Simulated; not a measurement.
**Molecular dynamics of K9P4Au2, charge -1**

input.yaml

```yaml
accuracy: low
crystal:
  lattice:
    - [5.769097, 0.0, 0.0]
    - [-2.884549, 4.996185, 0.0]
    - [0.0, 0.0, 19.088596]
  atoms:
    - { symbol: K, position: [0.0, 0.0, 0.854361] }
    - { symbol: K, position: [0.0, 0.0, 0.645639] }
    - { symbol: K, position: [0.3333333, 0.6666667, 0.75] }
    - { symbol: K, position: [0.0, 0.0, 0.354361] }
    - { symbol: K, position: [0.3333333, 0.6666667, 0.5488681] }
    - { symbol: K, position: [0.6666667, 0.3333333, 0.25] }
    - { symbol: K, position: [0.6666667, 0.3333333, 0.4511319] }
    - { symbol: K, position: [0.6666667, 0.3333333, 0.0488681] }
    - { symbol: K, position: [0.0, 0.0, 0.145639] }
    - { symbol: P, position: [0.3333333, 0.6666667, 0.1225075] }
    - { symbol: P, position: [0.6666667, 0.3333333, 0.6225075] }
    - { symbol: P, position: [0.6666667, 0.3333333, 0.8774925] }
    - { symbol: P, position: [0.3333333, 0.6666667, 0.3774925] }
    - { symbol: Au, position: [0.6666667, 0.3333333, 0.75] }
    - { symbol: Au, position: [0.3333333, 0.6666667, 0.25] }
total_charge: -1
basis:
  ecutwfc: 420.0
kpoints:
  mp_grid: { grid: [2, 2, 1] }
hamiltonian:
  xc: pbe
scf:
  occupations: { method: fermi_dirac, width: 0.05 }
  lower_state_search: "off"
md:
  timestep: 3.0
  n_steps: 260
  ensemble: nvt_langevin
  temperature: 900.0
  initial_velocities: maxwell_boltzmann
  seed: 26964
  friction: 0.02
```

Launched with:

```bash
$ dft run input.yaml --threads 2 --pin off --max-ram 5120MiB --backend cpu --events-out ev --progress --plain --runs-dir out
```

It starts from an unrelaxed structure (largest force component 1.05 eV/Å).

Output, in part (step lines):

```
md step     0: t =     0.00 fs  T =   840.0 K  F+E_penalty+E_count = -43161.66224044 eV  E_kin = 1.628676 eV  (13 SCF iters)
md step     1: t =     3.00 fs  T =   851.7 K  F+E_penalty+E_count = -43161.64970198 eV  E_kin = 1.651267 eV  (11 SCF iters)
md step     2: t =     6.00 fs  T =   727.1 K  F+E_penalty+E_count = -43161.63025398 eV  E_kin = 1.409809 eV  (10 SCF iters)
md step     3: t =     9.00 fs  T =   705.4 K  F+E_penalty+E_count = -43161.60806742 eV  E_kin = 1.367752 eV  (10 SCF iters)
md step     4: t =    12.00 fs  T =   612.7 K  F+E_penalty+E_count = -43161.58668562 eV  E_kin = 1.187894 eV  (9 SCF iters)
md step     5: t =    15.00 fs  T =   764.2 K  F+E_penalty+E_count = -43161.56458942 eV  E_kin = 1.481705 eV  (7 SCF iters)
md step     6: t =    18.00 fs  T =   649.7 K  F+E_penalty+E_count = -43161.54009438 eV  E_kin = 1.259657 eV  (8 SCF iters)
md step     7: t =    21.00 fs  T =   769.4 K  F+E_penalty+E_count = -43161.51347293 eV  E_kin = 1.491840 eV  (7 SCF iters)
[... lines left out ...]
md step   259: t =   777.00 fs  T =   900.9 K  F+E_penalty+E_count = -43160.62940963 eV  E_kin = 1.746756 eV  (7 SCF iters)
md step   260: t =   780.00 fs  T =   974.4 K  F+E_penalty+E_count = -43160.65475681 eV  E_kin = 1.889302 eV  (10 SCF iters)
```

The steps, from the saved trajectory:

```
time (fs)  T (K)  potential energy less start (eV)
        0    840                             0.000
       24    712                             0.179
       48    926                             0.224
       72    890                             0.412
       96    845                             0.640
      120    883                             0.757
      144    683                             1.068
      168    757                             0.863
      192    852                             0.972
      216    981                             0.977
      240   1232                             0.848
      264   1063                             0.646
      288    947                             0.603
      312    999                             0.466
      336    854                             0.548
      360    850                             0.468
      384    735                             0.536
      408    765                             0.582
      432    864                             0.623
      456    851                             0.900
      480    819                             0.732
      504    820                             0.587
      528    910                             0.593
      552    872                             0.365
      576   1041                             0.438
      600   1235                             0.220
      624    649                             0.532
      648    687                             0.577
      672    887                             0.481
      696   1089                             0.669
      720    782                             0.994
      744   1073                             1.228
      768    891                             1.086
```

The run went to its last step. A run of 0.78 ps of so small a system gives no equilibrium averages. Limits of this set-up: coarse k mesh, no spin, though dangling bonds at a vacancy may carry it, a small cell, in which the defect meets its images, a typed lattice constant that wasn't relaxed here, low accuracy level, charged cell in a uniform background, uncorrected.

Mean squared displacements from the first frame to the last, about the centre of mass: K 0.61 Å², P 0.36 Å², Au 0.45 Å².

Last frame:

```xyz
15
Lattice="5.7691 0.0000 0.0000 -2.8845 4.9962 0.0000 0.0000 0.0000 19.0886" Properties=species:S:1:pos:R:3
K -0.181 -0.082 16.639
K 0.829 -0.218 12.546
K 0.248 3.333 15.671
K 0.631 0.093 6.903
K 0.996 3.208 10.203
K 3.004 2.065 4.003
K 3.734 1.129 8.376
K 2.888 1.270 0.671
K -0.160 0.011 2.972
P -0.338 3.204 2.287
P 3.719 1.153 11.746
P 3.187 1.913 16.430
P 0.713 3.155 6.814
Au 3.498 1.358 14.157
Au -0.056 4.095 4.527
```

The run took 39 min on 2 threads of Arm Neoverse N1, with other jobs on the host, peak memory 1.1 GiB.
